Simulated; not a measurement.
# SrMg and its elements: formation energy from the elements, by script

Is SrMg stable against its elements? A script is to give a formation energy from the elements; the system is SrMg and its elements.

Computed with an electronic-structure code through its Python package. Level of theory: DFT PBEsol, plane waves, PAW.

**The experiment to reproduce.**

Magnesium, hexagonal close-packed (P6₃/mmc)

Q: What is the spacing of the hexagonal planes?
A: STEM fringes in the Mg layers of a Mg/Co multilayer give c/2 = 0.26 ± 0.01 nm, matching bulk Mg [3]. This agrees with the hexagonal close-packed structure but is too coarse to test a computed c.

Q: How stiff is it?
A: Nanoindentation of a diamond-polished polycrystal gives a Young modulus of 38 ± 2 GPa [2], below the usual 45 GPa or so.

Q: How well does it conduct?
A: At room temperature, a film on glass has a resistivity of 5.69 ± 0.06 μΩ cm, above the usual 4.4 μΩ cm or so, probably because of surface oxide or impurities [1]. Phonons and defects supply all of this, so a static, perfect crystal would show none.

Q: What do core-level spectra show?
A: XPS of an argon-sputtered film puts Mg 2p at 48.7 eV [6], a doubtful value about 1 eV below the usual one. In ball-milled Mg(B₃H₈)₂–MgH₂, a small, broad X-ray absorption peak near 1300 eV is assigned to metallic Mg at the surface [5].

Q: How does its deposition compare with sodium's?
A: In tetrahydrofuran, cyclic voltammetry places Mg deposition 0.57 V above that of Na [4], which is not a difference of standard potentials.

Sources

[1] "The highly tunable Mg-Ni-H switchable mirror system" (2005, arXiv:cond-mat/0503147)
[2] "Enhancing Magnesium Bioactivity for Biomedical Applications: Effects of Laser Texturing and Sandblasting on Surface Properties" (2024, doi:10.3390/ma17204978)
[3] "Investigation of the thermal stability of Mg/Co periodic multilayers for EUV applications" (2011, arXiv:1112.1292)
[4] "Magnesium-Sodium Hybrid Battery With High Voltage, Capacity and Cyclability" (2018, doi:10.3389/fchem.2018.00611)
[5] "Thermal Conversion of Unsolvated Mg(B3H8)2 to BH4– in the Presence of MgH2" (2021, doi:10.1021/acsaem.1c00159)
[6] "Destabilized Passivation Layer on Magnesium-Based Intermetallics as Potential Anode Active Materials for Magnesium Ion Batteries" (2019, doi:10.3389/fchem.2019.00007)

The values used for the comparison:

“Thermoelastic equation of state and melting of Mg metal at high pressure and high temperature”, 2019, arxiv:1909.00645 quotes, for a powder of Mg at 300 K: lattice constant a 3.209 ± 0.002 Å; lattice constant c 5.211 ± 0.003 Å.

How close the calculation comes is told below.

## Step 1: The system

SrMg P-6m2: The structure is hexagonal, space group P-6m2 (No. 187). Conventional cell: a = 4.052 Å, b = 4.052 Å, c = 5.589 Å, α = 90.00°, β = 90.00°, γ = 120.00°. Sr (site symmetry -6m2) has 6 Mg at 3.64 Å and 6 Sr at 4.05 Å as nearest neighbours. Mg (site symmetry -6m2) is surrounded by 6 Sr at 3.64 Å and 6 Mg at 4.05 Å.

Sr Fm-3m: Symmetry: Fm-3m, No. 225, cubic system. The conventional cell has a = 6.085 Å, b = 6.085 Å, c = 6.085 Å, α = 90.00°, β = 90.00°, γ = 90.00°. Around Sr (site symmetry m-3m) lie 12 Sr at 4.30 Å.

Mg P6_3/mmc: The structure is hexagonal, space group P6_3/mmc (No. 194). Conventional cell: a = 3.209 Å, b = 3.209 Å, c = 5.210 Å, α = 90.00°, β = 90.00°, γ = 120.00°. Mg (site symmetry -6m2) has 12 Mg at 3.20 to 3.21 Å as nearest neighbours.

No structure file is read: the coordinates are typed or built in the script.

## Step 2: The script

Contents of formation_srmg.py:

```python
# -*- coding: utf-8 -*-
"""Is SrMg bound against its elements, after relaxing cells and atoms."""

from collections import Counter
import warnings

import dft as az
import numpy as np
import pandas as pd

PHASES = {
    "SrMg": (
        [(4.05167, 0.0, 0.0), (-2.02584, 3.50885, 0.0), (0.0, 0.0, 5.58938)],
        [
            ("Sr", (0.0, 0.0, 0.0)),
            ("Mg", (2 / 3, 1 / 3, 0.5)),
        ],
    ),
    "Sr": (
        [(0.0, 3.04235, 3.04235), (3.04235, 0.0, 3.04235), (3.04235, 3.04235, 0.0)],
        [
            ("Sr", (0.0, 0.0, 0.0)),
        ],
    ),
    "Mg": (
        [(3.2093, 0.0, 0.0), (-1.60465, 2.77934, 0.0), (0.0, 0.0, 5.2103)],
        [
            ("Mg", (1 / 3, 2 / 3, 0.25)),
            ("Mg", (2 / 3, 1 / 3, 0.75)),
        ],
    ),
}


def build(vectors, sites):
    crystal = az.Crystal(lattice=az.Lattice.of(vectors))
    for symbol, position in sites:
        crystal = crystal.atom(symbol, position)
    return crystal


def run_phase(name, crystal):
    calc = crystal.calculation()
    calc = calc.functional("pbesol")
    calc = calc.basis(500)
    calc = calc.kpoints(spacing=0.14).occupations("fermi_dirac", width=0.05)
    calc = calc.stress()
    calc = calc.relax(force_tolerance=0.01, cell=True)
    return calc.run()


def counts(outcome):
    return Counter(site.symbol for site in outcome.lattice.sites)

def formation_energy(outcome, mu):
    n = counts(outcome)
    return (outcome.report["energy_sigma0_ev"] - sum(k * mu[element] for element, k in n.items())) / sum(n.values())


def volume_per_atom(outcome):
    return abs(np.linalg.det(outcome.lattice.cell_ang)) / len(outcome.lattice.sites)


def main():
    warnings.simplefilter("ignore", az.DeckWarning)

    phases = {name: build(*cell) for name, cell in PHASES.items()}

    done = {name: run_phase(name, crystal) for name, crystal in phases.items()}

    # energy of one atom in its reference phase
    references = {"Sr": "Sr", "Mg": "Mg"}
    mu = {element: done[name].report["energy_sigma0_ev"] / len(done[name].lattice.sites) for element, name in references.items()}

    target = done["SrMg"]
    heat = formation_energy(target, mu)
    rows = [(name, len(o.lattice.sites), volume_per_atom(o), formation_energy(o, mu)) for name, o in done.items()]
    print(pd.DataFrame(rows, columns=["phase", "atoms", "V (A^3/atom)", "E_form (eV/atom)"]).round(4).to_string(index=False))


if __name__ == "__main__":
    main()
```

## Step 3: The input behind the calls

The engine receives this input (first run):

```yaml
crystal:
  lattice:
    - [4.05167, 0.0, 0.0]
    - [-2.02584, 3.50885, 0.0]
    - [0.0, 0.0, 5.58938]
  atoms:
    - { symbol: Sr, position: [0.0, 0.0, 0.0] }
    - { symbol: Mg, position: [0.6666666666666666, 0.3333333333333333, 0.5] }
basis:
  ecutwfc: 500.0
kpoints:
  mp_grid:
    kspacing: 0.14
hamiltonian:
  xc: pbesol
scf:
  occupations:
    method: fermi_dirac
    width: 0.05
relax:
  f_tol: 0.01
  cell: {}
output:
  stress: true
```

## Step 4: Running it

The run is started by

```bash
$ python formation_srmg.py
```

Output:

```text
phase  atoms  V (A^3/atom)  E_form (eV/atom)
 SrMg      2       37.8720             0.118
   Sr      1       51.9594             0.000
   Mg      2       22.5192             0.000
```

Wall time 2 min (1 thread of Arm Neoverse V1, shared host); peak memory 0.58 GiB.

## Step 5: What changed from run to run

The engine's inputs for the other runs:

Run 2, against run 1:

```diff
@@ -3,3 +3,3 @@
-    - [4.05167, 0.0, 0.0]
-    - [-2.02584, 3.50885, 0.0]
-    - [0.0, 0.0, 5.58938]
+    - [0.0, 3.04235, 3.04235]
+    - [3.04235, 0.0, 3.04235]
+    - [3.04235, 3.04235, 0.0]
@@ -8 +7,0 @@
-    - { symbol: Mg, position: [0.6666666666666666, 0.3333333333333333, 0.5] }
```

Run 3, against run 1:

```diff
@@ -3,3 +3,3 @@
-    - [4.05167, 0.0, 0.0]
-    - [-2.02584, 3.50885, 0.0]
-    - [0.0, 0.0, 5.58938]
+    - [3.2093, 0.0, 0.0]
+    - [-1.60465, 2.77934, 0.0]
+    - [0.0, 0.0, 5.2103]
@@ -7,2 +7,2 @@
-    - { symbol: Sr, position: [0.0, 0.0, 0.0] }
-    - { symbol: Mg, position: [0.6666666666666666, 0.3333333333333333, 0.5] }
+    - { symbol: Mg, position: [0.3333333333333333, 0.6666666666666666, 0.25] }
+    - { symbol: Mg, position: [0.6666666666666666, 0.3333333333333333, 0.75] }
```

## Step 6: What each run gave

The 3 runs, in the order started:

```
run          system  space group at the end  energy (eV/atom)  from the elements (meV/atom)  final volume (Å³/atom)  pressure (GPa)  SCF cycles in all  CPU time (s)
  1  SrMg (2 atoms)                   P-6m2        -2702.0150                         118.0                   37.87            0.00                 28            83
  2     Sr (1 atom)                   Fm-3m        -3492.2137                           0.0                   51.96           -0.01                 20            14
  3    Mg (2 atoms)                P6_3/mmc        -1912.0523                           0.0                   22.52            0.02                 16            19
```

Energies are extrapolated to zero smearing width, as in the script. Totals carry meaning only in balanced differences at one level of theory.

## Step 7: How the relaxation of run 1 went

Step by step:

| step | energy from step 1 (eV/cell) | largest force component (eV/Å) | pressure (GPa) | volume (Å³) |
| --- | --- | --- | --- | --- |
| 1 | 0.0000 | 0.0000 | -0.70 | 79.46 |
| 2 | -0.0055 | 0.0000 | -0.41 | 77.95 |
| 3 | -0.0091 | 0.0000 | 0.06 | 75.66 |
| 4 | -0.0093 | 0.0000 | 0.03 | 75.70 |
| 5 | -0.0094 | 0.0000 | 0.00 | 75.74 |
| 6 | -0.0094 | 0.0000 | 0.00 | 75.74 |

Step 1 is the start. Step 6 repeats the geometry before it on a plane-wave basis chosen anew for that cell, so its energy need not be comparable with the rows above.

|  | before | after | change |
| --- | --- | --- | --- |
| a (Å) | 4.052 | 3.955 | -2.4 % |
| b (Å) | 4.052 | 3.955 | -2.4 % |
| c (Å) | 5.589 | 5.591 | 0.0 % |
| volume (Å³/atom) | 39.73 | 37.87 | -4.7 % |
| shortest distance (Å) | 3.644 | 3.610 | -1.0 % |
| space group (0.01 Å) | P-6m2 | P-6m2 | same |

Forces and stress were held to the start's 12 operations: a distortion of lower symmetry was not tested.

## Step 8: How the relaxation of run 3 went

Step by step:

```csv
step,E - E(step 1) (eV/cell),largest force component (eV/Å),pressure (GPa),volume (Å³)
1,0.0000,0.0000,-1.09,46.47
2,-0.0051,0.0000,-0.23,45.34
3,-0.0054,0.0000,0.02,45.04
4,-0.0054,0.0000,0.02,45.04
```

Step 1 is the start. Step 4 repeats the geometry before it on a plane-wave basis chosen anew for that cell, so its energy need not be comparable with the rows above.

|  | before | after | change |
| --- | --- | --- | --- |
| a (Å) | 3.209 | 3.167 | -1.3 % |
| b (Å) | 3.209 | 3.167 | -1.3 % |
| c (Å) | 5.210 | 5.186 | -0.5 % |
| volume (Å³/atom) | 23.24 | 22.52 | -3.1 % |
| shortest distance (Å) | 3.197 | 3.167 | -0.9 % |
| space group (0.01 Å) | P6_3/mmc | P6_3/mmc | same |

Forces and stress were held to the start's 24 operations: a distortion of lower symmetry was not tested.

## Step 9: Summary of results

```
                                quantity         value
                           runs compared             3
energy of SrMg (run 1) from the elements  118 meV/atom
```

In words: No cell tried lies below the elements: the best, SrMg, is 118 meV/atom above them. Temperature and entropy of mixing are left out. In run 1, the volume shrank by 4.7 % over 4 moves, and the space group stayed P-6m2. A measured lattice constant a of Mg is 3.209 Å (300 K; powder; quoted in “Thermoelastic equation of state and melting of Mg metal at high pressure and high temperature”, 2019, arxiv:1909.00645); the calculated 3.167 Å misses it by -1.3 %. Against the measured lattice constant c of Mg, 5.211 Å (300 K; powder; quoted in “Thermoelastic equation of state and melting of Mg metal at high pressure and high temperature”, 2019, arxiv:1909.00645), the calculated 5.186 Å is off by -0.5 %. 2 values of this kind are on record (5.211 to 5.213 Å); this one was drawn at random, those with a stated uncertainty first. That is the cell relaxed with PBEsol, without thermal expansion or zero-point motion. In run 3, over 2 moves the cell shrank by 3.1 % in volume, and the space group stayed P6_3/mmc. The compound is the structure given, not necessarily its lowest; energies are at zero temperature, with no correction for gases. A semilocal functional's error on such energies is often 0.05 to 0.1 eV an atom, and 0.1 to 0.3 eV against gases such as O2 or F2.
